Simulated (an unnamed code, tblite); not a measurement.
**[Ni(NH3)4]2+ (NiN₄H₁₂ (+2)): spin states and exact exchange**

Is the singlet the ground state of [Ni(NH3)4]2+ (NiN₄H₁₂ (+2))? Other spin states are computed and compared level by level.

Program: unnamed code, Gaussian basis. Level of theory: as each input shows. These are calculated values, not measurements.

Plan: triplet, relaxed (GFN1-xTB, GFN2-xTB, PBE0-D4/def2-TZVP, PBE-D4/def2-TZVP, r2SCAN-D4/def2-TZVP, revPBE-D4/def2-TZVP, BHLYP-D4/def2-TZVP, B3LYP-D4/def2-TZVP, LDA/def2-TZVP, LC-ωPBE/def2-TZVP, LC-ωPBE(0.10)/def2-SVP, LC-ωPBE(0.15)/def2-SVP, LC-ωPBE(0.20)/def2-SVP, LC-ωPBE(0.30)/def2-SVP, HF/STO-3G, CCSD(T)/def2-SVP, MP2/def2-TZVP); broken-symmetry singlet, at the geometry of the singlet (PBE0-D4/def2-TZVP, PBE-D4/def2-TZVP, r2SCAN-D4/def2-TZVP); the singlet's energies come from earlier runs.

**1. The structure**

The geometry is that of the singlet, from an earlier relaxation (PBE0-D4/def2-SVP).

17 atoms, charge 2, spin multiplicity 1.

Atoms are counted from 1 here; the program's logs count them from 0.

Bond lengths: Ni1–N2 1.951 Å, Ni1–N6 1.951 Å, Ni1–N10 1.951 Å, Ni1–N14 1.951 Å, N2–H3 1.028 Å, N2–H4 1.027 Å, N2–H5 1.026 Å, N6–H7 1.028 Å, N6–H8 1.026 Å, N6–H9 1.027 Å, N10–H11 1.027 Å, N10–H12 1.026 Å, N10–H13 1.028 Å, N14–H15 1.028 Å, N14–H16 1.026 Å, N14–H17 1.027 Å. Angles: N2–Ni1–N6 90.0°, N2–Ni1–N10 178.8°, N2–Ni1–N14 90.0°, N6–Ni1–N10 90.0°, N6–Ni1–N14 178.8°, N10–Ni1–N14 89.9°, Ni1–N2–H3 112.8°, Ni1–N2–H4 113.0°, Ni1–N2–H5 116.0°, H3–N2–H4 105.5°, H3–N2–H5 104.5°, H4–N2–H5 104.0°, Ni1–N6–H7 112.8°, Ni1–N6–H8 116.0°, Ni1–N6–H9 113.0°, H7–N6–H8 104.5°, H7–N6–H9 105.5°, H8–N6–H9 104.0° and more.

Geometry (Å):

| atom | x (Å) | y (Å) | z (Å) |
| --- | --- | --- | --- |
| Ni1 | 0.0003 | 0.0002 | -0.0001 |
| N2 | 1.9509 | -0.0104 | -0.0351 |
| H3 | 2.3672 | 0.3174 | 0.8457 |
| H4 | 2.3428 | 0.5962 | -0.7655 |
| H5 | 2.3932 | -0.9200 | -0.2053 |
| N6 | 0.0116 | 1.9509 | 0.0260 |
| H7 | -0.3271 | 2.3631 | -0.8526 |
| H8 | 0.9232 | 2.3938 | 0.1829 |
| H9 | -0.5860 | 2.3462 | 0.7622 |
| N10 | -1.9507 | 0.0103 | -0.0047 |
| H11 | -2.3536 | -0.5904 | -0.7340 |
| H12 | -2.3958 | 0.9211 | -0.1603 |
| H13 | -2.3532 | -0.3250 | 0.8796 |
| N14 | -0.0117 | -1.9508 | 0.0138 |
| H15 | 0.3113 | -2.3574 | -0.8733 |
| H16 | -0.9207 | -2.3942 | 0.1839 |
| H17 | 0.5985 | -2.3511 | 0.7368 |

Formally the metal is d8. No spin-orbit coupling is included. The ion is computed in the gas phase, without counter-ions or solvent.

**2. Relaxing the triplet**

Input file in.yaml:

```yaml
crystal:
  periodic: [false, false, false]
  atoms:
    - {symbol: Ni, position_ang: [0.000257, 0.000176, -0.000064]}
    - {symbol: N, position_ang: [1.950926, -0.010426, -0.035119]}
    - {symbol: H, position_ang: [2.367165, 0.317385, 0.845678]}
    - {symbol: H, position_ang: [2.342804, 0.596186, -0.765544]}
    - {symbol: H, position_ang: [2.393160, -0.919962, -0.205343]}
    - {symbol: N, position_ang: [0.011568, 1.950937, 0.026047]}
    - {symbol: H, position_ang: [-0.327102, 2.363144, -0.852581]}
    - {symbol: H, position_ang: [0.923194, 2.393831, 0.182941]}
    - {symbol: H, position_ang: [-0.586007, 2.346201, 0.762155]}
    - {symbol: N, position_ang: [-1.950696, 0.010305, -0.004691]}
    - {symbol: H, position_ang: [-2.353620, -0.590362, -0.734015]}
    - {symbol: H, position_ang: [-2.395760, 0.921070, -0.160333]}
    - {symbol: H, position_ang: [-2.353212, -0.325014, 0.879640]}
    - {symbol: N, position_ang: [-0.011689, -1.950760, 0.013843]}
    - {symbol: H, position_ang: [0.311283, -2.357396, -0.873278]}
    - {symbol: H, position_ang: [-0.920724, -2.394207, 0.183894]}
    - {symbol: H, position_ang: [0.598452, -2.351118, 0.736781]}
basis:
  gaussian: {orbitals: def2-SVP}
total_charge: 2
magnetization: {spin_polarized: true, initial_magnetization: 2}
hamiltonian: {xc: pbe0, dispersion: d4}
scf: {lower_state_search: "off"}
output: {orbitals: {seedname: orbitals}}
relax: {f_tol: 0.02, max_steps: 100}
```

Launch:

```console
$ dft run in.yaml --threads 4 --pin off --events-out ev --progress --plain --max-ram 8704MiB
```

What it wrote, shortened:

```text
Functional definition: PBE0
  name "PBE0"
  cite "Adamo & Barone, J. Chem. Phys. 110, 6158 (1999) doi:10.1063/1.478522"
  cite "Perdew, Burke & Ernzerhof, Phys. Rev. Lett. 77, 3865 (1996) doi:10.1103/PhysRevLett.77.3865"
  parent pbe
[...]
1658 factors; integrals over basis functions are off by at most 4.4e-4 eV
[...]
mean field -47162.98216243 eV, -1733.2076262517 hartree, gradient 8.8e-6 eV, S^2 2.002438; 0 other end points of the search recorded, 0 dependent functions left out
[...]
reference -47162.98219617 eV, -1733.2076274918 hartree; 34, 32 occupied and 113, 115 virtual orbitals, 1658 factors
relax step   1: F+E_penalty+E_count = -47163.22448259 eV  Δ(F+E_penalty+E_count) = +0.000e0 eV  max|allowed force component| = 1.511e0 eV/Å  Δτ_max = 0.0000 Å  (28 SCF iters, accepted)
[...]
relax step   4: F+E_penalty+E_count = -47163.73732282 eV  Δ(F+E_penalty+E_count) = -2.998e-2 eV  max|allowed force component| = 4.396e-2 eV/Å  Δτ_max = 0.1058 Å  (35 SCF iters, accepted)
[...]
relax step   7: F+E_penalty+E_count = -47163.76119732 eV  Δ(F+E_penalty+E_count) = -9.724e-3 eV  max|allowed force component| = 9.962e-2 eV/Å  Δτ_max = 0.0434 Å  (32 SCF iters, accepted)
[...]
relax step  10: F+E_penalty+E_count = -47163.77226143 eV  Δ(F+E_penalty+E_count) = -5.537e-4 eV  max|allowed force component| = 3.990e-2 eV/Å  Δτ_max = 0.0392 Å  (52 SCF iters, accepted)
[...]
Atom 2 at     2.664735     0.031074     0.284324 Å, force    -0.009440    -0.004024    -0.014949 eV/Å
Atom 3 at     2.300126     0.825552    -1.083373 Å, force    -0.001825    -0.013061     0.002663 eV/Å
Atom 4 at     2.319410    -0.796373    -1.069308 Å, force     0.002328     0.014120     0.005479 eV/Å
Atom 5 at    -0.006587     2.023179     0.507165 Å, force    -0.006804     0.008830    -0.007355 eV/Å
Atom 6 at    -0.030124     2.662036    -0.296410 Å, force     0.002753    -0.009818     0.014375 eV/Å
Atom 7 at     0.812540     2.321561     1.048848 Å, force    -0.013249    -0.001161    -0.004314 eV/Å
Atom 8 at    -0.809052     2.304461     1.081981 Å, force     0.012376     0.001391    -0.002091 eV/Å
Atom 9 at    -2.030186    -0.010403    -0.484823 Å, force    -0.005742    -0.002717     0.008848 eV/Å
Atom 10 at    -2.317811    -0.815246    -1.053062 Å, force    -0.001796     0.010864     0.001463 eV/Å
Atom 11 at    -2.334547     0.806462    -1.026577 Å, force     0.000363    -0.012771     0.004248 eV/Å
Atom 12 at    -2.659909    -0.030453     0.326010 Å, force     0.009189     0.002650    -0.014471 eV/Å
Atom 13 at     0.014285    -2.029104     0.494367 Å, force     0.006862    -0.005536    -0.011017 eV/Å
Atom 14 at     0.025166    -2.662629    -0.313694 Å, force    -0.002721     0.008645     0.015922 eV/Å
Atom 15 at    -0.796277    -2.330820     1.046985 Å, force     0.013342     0.000684    -0.005205 eV/Å
Atom 16 at     0.825757    -2.313794     1.054645 Å, force    -0.012008    -0.002334    -0.001940 eV/Å
Dipole moment:    -0.000059     0.000360     0.000114 e Å
Checks for a lower state left out: stability, starts, cluster_reference, orbital_swaps, neighbouring_geometries, increment
```

It took 59 s on 4 threads of Intel Xeon Platinum 8375C at 2.90GHz, shared host; peak memory 0.55 GiB.

Along the way:

| step | energy from step 1 (eV) | largest force component (eV/Å) |
| --- | --- | --- |
| 1 | 0.0000 | 1.5111 |
| 2 | -0.3956 | 0.7195 |
| 3 | -0.4829 | 0.3200 |
| 4 | -0.5128 | 0.0440 |
| 5 | -0.5171 | 0.1983 |
| 6 | -0.5270 | 0.2418 |
| 7 | -0.5367 | 0.0996 |
| 8 | -0.5444 | 0.0932 |
| 9 | -0.5472 | 0.0583 |
| 10 | -0.5478 | 0.0399 |
| 11 | -0.5482 | 0.0241 |
| 12 | -0.5485 | 0.0258 |
| 13 | -0.5487 | 0.0159 |

Close pairs (by a distance rule), those that changed most:

| bond | before (Å) | after (Å) | change (Å) |
| --- | --- | --- | --- |
| Ni1–N2 | 1.951 | 2.087 | +0.136 |
| Ni1–N6 | 1.951 | 2.087 | +0.136 |
| Ni1–N10 | 1.951 | 2.087 | +0.136 |
| Ni1–N14 | 1.951 | 2.087 | +0.136 |
| N14–H15 | 1.028 | 1.027 | -0.001 |
| N6–H7 | 1.028 | 1.027 | -0.001 |
| N10–H13 | 1.028 | 1.027 | -0.001 |
| N2–H3 | 1.028 | 1.027 | -0.001 |

**3. Triplet, first pass, PBE-D4/def2-SVP**

start.molden holds the orbitals of an earlier run on this state, given as this run's starting guess.

Input file in.yaml:

```yaml
crystal:
  periodic: [false, false, false]
  atoms:
    - {symbol: Ni, position_ang: [-0.000001, -0.001517, -0.000331]}
    - {symbol: N, position_ang: [2.022474, 0.016005, -0.516736]}
    - {symbol: H, position_ang: [2.664735, 0.031074, 0.284324]}
    - {symbol: H, position_ang: [2.300126, 0.825552, -1.083373]}
    - {symbol: H, position_ang: [2.319410, -0.796373, -1.069308]}
    - {symbol: N, position_ang: [-0.006587, 2.023179, 0.507165]}
    - {symbol: H, position_ang: [-0.030124, 2.662036, -0.296410]}
    - {symbol: H, position_ang: [0.812540, 2.321561, 1.048848]}
    - {symbol: H, position_ang: [-0.809052, 2.304461, 1.081981]}
    - {symbol: N, position_ang: [-2.030186, -0.010403, -0.484823]}
    - {symbol: H, position_ang: [-2.317811, -0.815246, -1.053062]}
    - {symbol: H, position_ang: [-2.334547, 0.806462, -1.026577]}
    - {symbol: H, position_ang: [-2.659909, -0.030453, 0.326010]}
    - {symbol: N, position_ang: [0.014285, -2.029104, 0.494367]}
    - {symbol: H, position_ang: [0.025166, -2.662629, -0.313694]}
    - {symbol: H, position_ang: [-0.796277, -2.330820, 1.046985]}
    - {symbol: H, position_ang: [0.825757, -2.313794, 1.054645]}
basis:
  gaussian: {orbitals: def2-SVP, initial_orbitals: start.molden}
total_charge: 2
magnetization: {spin_polarized: true, initial_magnetization: 2}
hamiltonian: {xc: pbe, dispersion: d4}
output: {orbitals: {seedname: orbitals}}
```

Launched as before.

What it wrote, shortened:

```text
Functional definition: PBE
  name "PBE"
  cite "Perdew, Burke & Ernzerhof, Phys. Rev. Lett. 77, 3865 (1996) doi:10.1103/PhysRevLett.77.3865"
  parent pbe
[...]
1776 factors; their error is unknown
[...]
mean field -47162.33121502 eV, -1733.1837043759 hartree, gradient 7.6e-6 eV, S^2 2.001799; 10 other end points of the search recorded, 0 dependent functions left out
reference -47162.33126748 eV, -1733.1837063037 hartree; 34, 32 occupied and 113, 115 virtual orbitals, 1776 factors
Total energy: -47162.59602163 eV, -1733.1934358392 hartree
```

Run time: 18 s. Hardware: 4 threads of Intel Xeon Platinum 8375C at 2.90GHz, shared host.

Report: HOMO -14.57 eV, LUMO -14.37 eV (over both spins); ⟨S²⟩ 2.002 (pure: 2.00).

**4. Triplet, GFN1-xTB**

Tight binding, by tblite at 300 K electronic temperature and without a spin-polarisation term:

```python
tblite.interface.Calculator('GFN1-xTB', numbers, positions, charge=2, uhf=2).singlepoint()
```

Energy -611.3255 eV.

**5. Triplet, GFN2-xTB**

Tight binding, by tblite at 300 K electronic temperature and without a spin-polarisation term:

```python
tblite.interface.Calculator('GFN2-xTB', numbers, positions, charge=2, uhf=2).singlepoint()
```

Energy -588.4849 eV.

**6. Triplet, PBE0-D4/def2-TZVP**

in.yaml: that of step 3 with these lines changed.

```diff
@@ -21,6 +21,7 @@
 basis:
-  gaussian: {orbitals: def2-SVP, initial_orbitals: start.molden}
+  gaussian: {orbitals: def2-TZVP, initial_orbitals: start.molden}
 total_charge: 2
 magnetization: {spin_polarized: true, initial_magnetization: 2}
-hamiltonian: {xc: pbe, dispersion: d4}
+hamiltonian: {xc: pbe0, dispersion: d4}
+scf: {omitted_lower_state_checks: [starts]}
 output: {orbitals: {seedname: orbitals}}
```

The command is unchanged.

What it wrote, shortened:

```text
Functional definition: PBE0
  name "PBE0"
  cite "Adamo & Barone, J. Chem. Phys. 110, 6158 (1999) doi:10.1063/1.478522"
  cite "Perdew, Burke & Ernzerhof, Phys. Rev. Lett. 77, 3865 (1996) doi:10.1103/PhysRevLett.77.3865"
  parent pbe
[...]
1686 factors; their error is unknown
[...]
mean field -47176.07823258 eV, -1733.6888979528 hartree, gradient 3.9e-6 eV, S^2 2.003404; 0 other end points of the search recorded, 0 dependent functions left out
reference -47176.07826358 eV, -1733.6888990924 hartree; 34, 32 occupied and 207, 209 virtual orbitals, 1686 factors
Total energy: -47176.30428569 eV, -1733.6972052514 hartree
Checks for a lower state left out: starts
```

It took 24 s on 4 threads of Intel Xeon Platinum 8375C at 2.90GHz, shared host; peak memory 1.4 GiB.

From the report: HOMO -16.78 eV, LUMO -12.15 eV (over both spins); ⟨S²⟩ 2.003 (pure: 2.00).

**7. Triplet, PBE-D4/def2-TZVP**

in.yaml: that of step 6 with these lines changed.

```diff
@@ -24,3 +24,3 @@
 magnetization: {spin_polarized: true, initial_magnetization: 2}
-hamiltonian: {xc: pbe0, dispersion: d4}
+hamiltonian: {xc: pbe, dispersion: d4}
 scf: {omitted_lower_state_checks: [starts]}
```

Launched as before.

What it wrote:

```text
Functional definition: PBE
  name "PBE"
  cite "Perdew, Burke & Ernzerhof, Phys. Rev. Lett. 77, 3865 (1996) doi:10.1103/PhysRevLett.77.3865"
  parent pbe
  parameter kappa = 0.804
  parameter beta = 0.06672455060314922
  exchange = pbe_x(kappa = kappa, mu = beta*pi^2/3)
  correlation = pbe_c(beta = beta)
these checks for a lower state are left out or cut short: starts
1595 factors; their error is unknown
mean field evaluation 1: about -47174.9754 eV, gradient 8.6e0 eV
mean field evaluation 2: about -47175.2537 eV, gradient 6.5e-1 eV
mean field evaluation 4: about -47175.1890 eV, gradient 3.7e-1 eV
mean field evaluation 8: about -47175.1989 eV, gradient 4.8e-2 eV
mean field evaluation 16: about -47175.2251 eV, gradient 1.3e0 eV
mean field evaluation 32: about -47175.2309 eV, gradient 9.8e-6 eV
mean field -47175.23090582 eV, -1733.6577592688 hartree, gradient 9.8e-6 eV, S^2 2.002523; 0 other end points of the search recorded, 0 dependent functions left out
reference -47175.23094837 eV, -1733.6577608326 hartree; 34, 32 occupied and 207, 209 virtual orbitals, 1595 factors
Total energy: -47175.49570252 eV, -1733.6674903681 hartree
Checks for a lower state left out: starts
```

It took 13 s on 4 threads of Intel Xeon Platinum 8375C at 2.90GHz, shared host; peak memory 0.8 GiB.

Report: HOMO -14.71 eV, LUMO -14.66 eV (over both spins); ⟨S²⟩ 2.003 (pure: 2.00).

**8. Triplet, r2SCAN-D4/def2-TZVP**

in.yaml: that of step 7 with these lines changed.

```diff
@@ -24,3 +24,3 @@
 magnetization: {spin_polarized: true, initial_magnetization: 2}
-hamiltonian: {xc: pbe, dispersion: d4}
+hamiltonian: {xc: r2scan, dispersion: d4}
 scf: {omitted_lower_state_checks: [starts]}
```

Launched as before.

What it wrote, shortened:

```text
Functional definition: r2SCAN
  name "r2SCAN"
  cite "Furness, Kaplan, Ning, Perdew & Sun, J. Phys. Chem. Lett. 11, 8208 (2020) doi:10.1021/acs.jpclett.0c02405"
  cite "Furness, Kaplan, Ning, Perdew & Sun, J. Phys. Chem. Lett. 11, 9248 (2020) doi:10.1021/acs.jpclett.0c03077"
  parent r2scan
[...]
1595 factors; their error is unknown
[...]
mean field -47185.95079788 eV, -1734.0517080358 hartree, gradient 7.6e-6 eV, S^2 2.002886; 0 other end points of the search recorded, 0 dependent functions left out
reference -47185.95081137 eV, -1734.0517085318 hartree; 34, 32 occupied and 207, 209 virtual orbitals, 1595 factors
Total energy: -47186.02168414 eV, -1734.0543130580 hartree
Checks for a lower state left out: starts
```

It took 18 s on 4 threads of Intel Xeon Platinum 8375C at 2.90GHz, shared host; peak memory 0.91 GiB.

HOMO -15.24 eV, LUMO -13.88 eV (over both spins); ⟨S²⟩ 2.003 (pure: 2.00).

**9. Triplet, revPBE-D4/def2-TZVP**

in.yaml: that of step 8 with these lines changed.

```diff
@@ -24,3 +24,3 @@
 magnetization: {spin_polarized: true, initial_magnetization: 2}
-hamiltonian: {xc: r2scan, dispersion: d4}
+hamiltonian: {xc: {name: revPBE}, dispersion: d4}
 scf: {omitted_lower_state_checks: [starts]}
```

Launched as before.

What it wrote:

```text
Functional definition: revPBE
  name "revPBE"
  cite "Zhang & Yang, Phys. Rev. Lett. 80, 890 (1998) doi:10.1103/PhysRevLett.80.890"
  cite "Perdew, Burke & Ernzerhof, Phys. Rev. Lett. 77, 3865 (1996) doi:10.1103/PhysRevLett.77.3865"
  parameter kappa = 1.245
  parameter beta = 0.06672455060314922
  exchange = pbe_x(kappa = kappa, mu = beta*pi^2/3)
  correlation = pbe_c(beta = beta)
these checks for a lower state are left out or cut short: starts
1595 factors; their error is unknown
mean field evaluation 1: about -47184.6662 eV, gradient 8.6e0 eV
mean field evaluation 2: about -47184.9057 eV, gradient 5.3e-1 eV
mean field evaluation 4: about -47184.8398 eV, gradient 3.7e-1 eV
mean field evaluation 8: about -47184.8453 eV, gradient 3.8e-2 eV
mean field evaluation 16: about -47184.8663 eV, gradient 3.9e-1 eV
mean field -47184.86684046 eV, -1734.0118733354 hartree, gradient 3.5e-6 eV, S^2 2.002558; 0 other end points of the search recorded, 0 dependent functions left out
reference -47184.86689437 eV, -1734.0118753166 hartree; 34, 32 occupied and 207, 209 virtual orbitals, 1595 factors
Total energy: -47185.64438853 eV, -1734.0404477001 hartree
Checks for a lower state left out: starts
```

It took 13 s on 4 threads of Intel Xeon Platinum 8375C at 2.90GHz, shared host; peak memory 0.8 GiB.

From the report: HOMO -14.68 eV, LUMO -14.52 eV (over both spins); ⟨S²⟩ 2.003 (pure: 2.00).

**10. Triplet, BHLYP-D4/def2-TZVP**

in.yaml: that of step 9 with these lines changed.

```diff
@@ -24,3 +24,3 @@
 magnetization: {spin_polarized: true, initial_magnetization: 2}
-hamiltonian: {xc: {name: revPBE}, dispersion: d4}
+hamiltonian: {xc: {name: BHLYP}, dispersion: d4}
 scf: {omitted_lower_state_checks: [starts]}
```

Same command.

What it wrote:

```text
Functional definition: BHLYP
  name "BHLYP"
  cite "Becke, J. Chem. Phys. 98, 1372 (1993) doi:10.1063/1.464304"
  cite "Becke, Phys. Rev. A 38, 3098 (1988) doi:10.1103/PhysRevA.38.3098"
  cite "Lee, Yang & Parr, Phys. Rev. B 37, 785 (1988) doi:10.1103/PhysRevB.37.785"
  parameter a = 0.5
  exchange = (1 - a)*b88_x + a*exact_x
  correlation = lyp_c
these checks for a lower state are left out or cut short: starts
1770 factors; their error is unknown
mean field evaluation 1: about -47184.4217 eV, gradient 7.1e0 eV
mean field evaluation 2: about -47184.6146 eV, gradient 2.7e-1 eV
mean field evaluation 4: about -47184.8466 eV, gradient 2.0e-3 eV
mean field evaluation 8: about -47184.8466 eV, gradient 4.3e-5 eV
mean field -47184.84657208 eV, -1734.0111284861 hartree, gradient 5.5e-6 eV, S^2 2.004085; 0 other end points of the search recorded, 0 dependent functions left out
reference -47184.84675314 eV, -1734.0111351401 hartree; 34, 32 occupied and 207, 209 virtual orbitals, 1770 factors
Total energy: -47185.16426752 eV, -1734.0228035784 hartree
Checks for a lower state left out: starts
```

It took 18 s on 4 threads of Intel Xeon Platinum 8375C at 2.90GHz, shared host; peak memory 1.5 GiB.

HOMO -18.52 eV, LUMO -9.79 eV (over both spins); ⟨S²⟩ 2.004 (pure: 2.00).

**11. Triplet, B3LYP-D4/def2-TZVP**

in.yaml: that of step 10 with these lines changed.

```diff
@@ -24,3 +24,3 @@
 magnetization: {spin_polarized: true, initial_magnetization: 2}
-hamiltonian: {xc: {name: BHLYP}, dispersion: d4}
+hamiltonian: {xc: {name: B3LYP}, dispersion: d4}
 scf: {omitted_lower_state_checks: [starts]}
```

Same command.

What it wrote, shortened:

```text
Functional definition: B3LYP
  name "B3LYP"
  cite "Stephens, Devlin, Chabalowski & Frisch, J. Phys. Chem. 98, 11623 (1994) doi:10.1021/j100096a001"
  cite "Becke, Phys. Rev. A 38, 3098 (1988) doi:10.1103/PhysRevA.38.3098"
  cite "Lee, Yang & Parr, Phys. Rev. B 37, 785 (1988) doi:10.1103/PhysRevB.37.785"
  cite "Vosko, Wilk & Nusair, Can. J. Phys. 58, 1200 (1980) doi:10.1139/p80-159"
[...]
1660 factors; their error is unknown
[...]
mean field -47191.07094536 eV, -1734.2398699853 hartree, gradient 3.5e-6 eV, S^2 2.003137; 0 other end points of the search recorded, 0 dependent functions left out
reference -47191.07121188 eV, -1734.2398797798 hartree; 34, 32 occupied and 207, 209 virtual orbitals, 1660 factors
Total energy: -47191.49182085 eV, -1734.2553368741 hartree
Checks for a lower state left out: starts
```

Wall time 31 s (4 threads of Intel Xeon Platinum 8375C at 2.90GHz, shared host); peak memory 1.4 GiB.

Report: HOMO -16.43 eV, LUMO -12.90 eV (over both spins); ⟨S²⟩ 2.003 (pure: 2.00).

**12. Triplet, LDA/def2-TZVP**

in.yaml: that of step 11 with these lines changed.

```diff
@@ -24,3 +24,3 @@
 magnetization: {spin_polarized: true, initial_magnetization: 2}
-hamiltonian: {xc: {name: B3LYP}, dispersion: d4}
+hamiltonian: {xc: lda}
 scf: {omitted_lower_state_checks: [starts]}
```

The command is unchanged.

What it wrote, shortened:

```text
Functional definition: SPW92
  name "SPW92"
  cite "Dirac, Proc. Camb. Phil. Soc. 26, 376 (1930) doi:10.1017/S0305004100016108"
  cite "Slater, Phys. Rev. 81, 385 (1951) doi:10.1103/PhysRev.81.385"
  cite "Perdew & Wang, Phys. Rev. B 45, 13244 (1992) doi:10.1103/PhysRevB.45.13244"
[...]
1595 factors; their error is unknown
[...]
mean field -47065.61574884 eV, -1729.6294765498 hartree, gradient 5.9e-6 eV, S^2 2.003005; 0 other end points of the search recorded, 0 dependent functions left out
reference -47065.61578825 eV, -1729.6294779978 hartree; 34, 32 occupied and 207, 209 virtual orbitals, 1595 factors
Total energy: -47065.61578825 eV, -1729.6294779978 hartree
Checks for a lower state left out: starts
```

It took 6.5 s on 4 threads of Intel Xeon Platinum 8375C at 2.90GHz, shared host; peak memory 0.78 GiB.

HOMO -14.66 eV, LUMO -15.23 eV (over both spins; with the spin held, an empty level of the minority spin lies below the top filled one); ⟨S²⟩ 2.003 (pure: 2.00).

**13. Triplet, LC-ωPBE/def2-TZVP**

in.yaml: that of step 12 with these lines changed.

```diff
@@ -24,3 +24,3 @@
 magnetization: {spin_polarized: true, initial_magnetization: 2}
-hamiltonian: {xc: lda}
+hamiltonian: {xc: {name: LC-wPBE}}
 scf: {omitted_lower_state_checks: [starts]}
```

Same command.

What it wrote, shortened:

```text
Functional definition: LC-wPBE
  name "LC-wPBE"
  cite "Vydrov & Scuseria, J. Chem. Phys. 125, 234109 (2006) doi:10.1063/1.2409292"
  cite "Heyd & Scuseria, J. Chem. Phys. 120, 7274 (2004) doi:10.1063/1.1668634"
  cite "Ernzerhof & Perdew, J. Chem. Phys. 109, 3313 (1998) doi:10.1063/1.476928"
  cite "Perdew, Burke & Ernzerhof, Phys. Rev. Lett. 77, 3865 (1996) doi:10.1103/PhysRevLett.77.3865"
  parent pbe
[...]
1595 factors; their error is unknown
531 factors; integrals over basis functions are off by at most 1.4e-5 eV
[...]
mean field -47180.84585749 eV, -1733.8641049367 hartree, gradient 9.1e-6 eV, S^2 2.002516; 0 other end points of the search recorded, 0 dependent functions left out
reference -47180.84585749 eV, -1733.8641049370 hartree; 34, 32 occupied and 207, 209 virtual orbitals, 1595 factors
Total energy: -47180.84585749 eV, -1733.8641049370 hartree
Checks for a lower state left out: starts
```

It took 14 s on 4 threads of Intel Xeon Platinum 8375C at 2.90GHz, shared host; peak memory 1.2 GiB.

HOMO -19.38 eV, LUMO -9.99 eV (over both spins); ⟨S²⟩ 2.003 (pure: 2.00).

(Continued in part 2 of 2.)
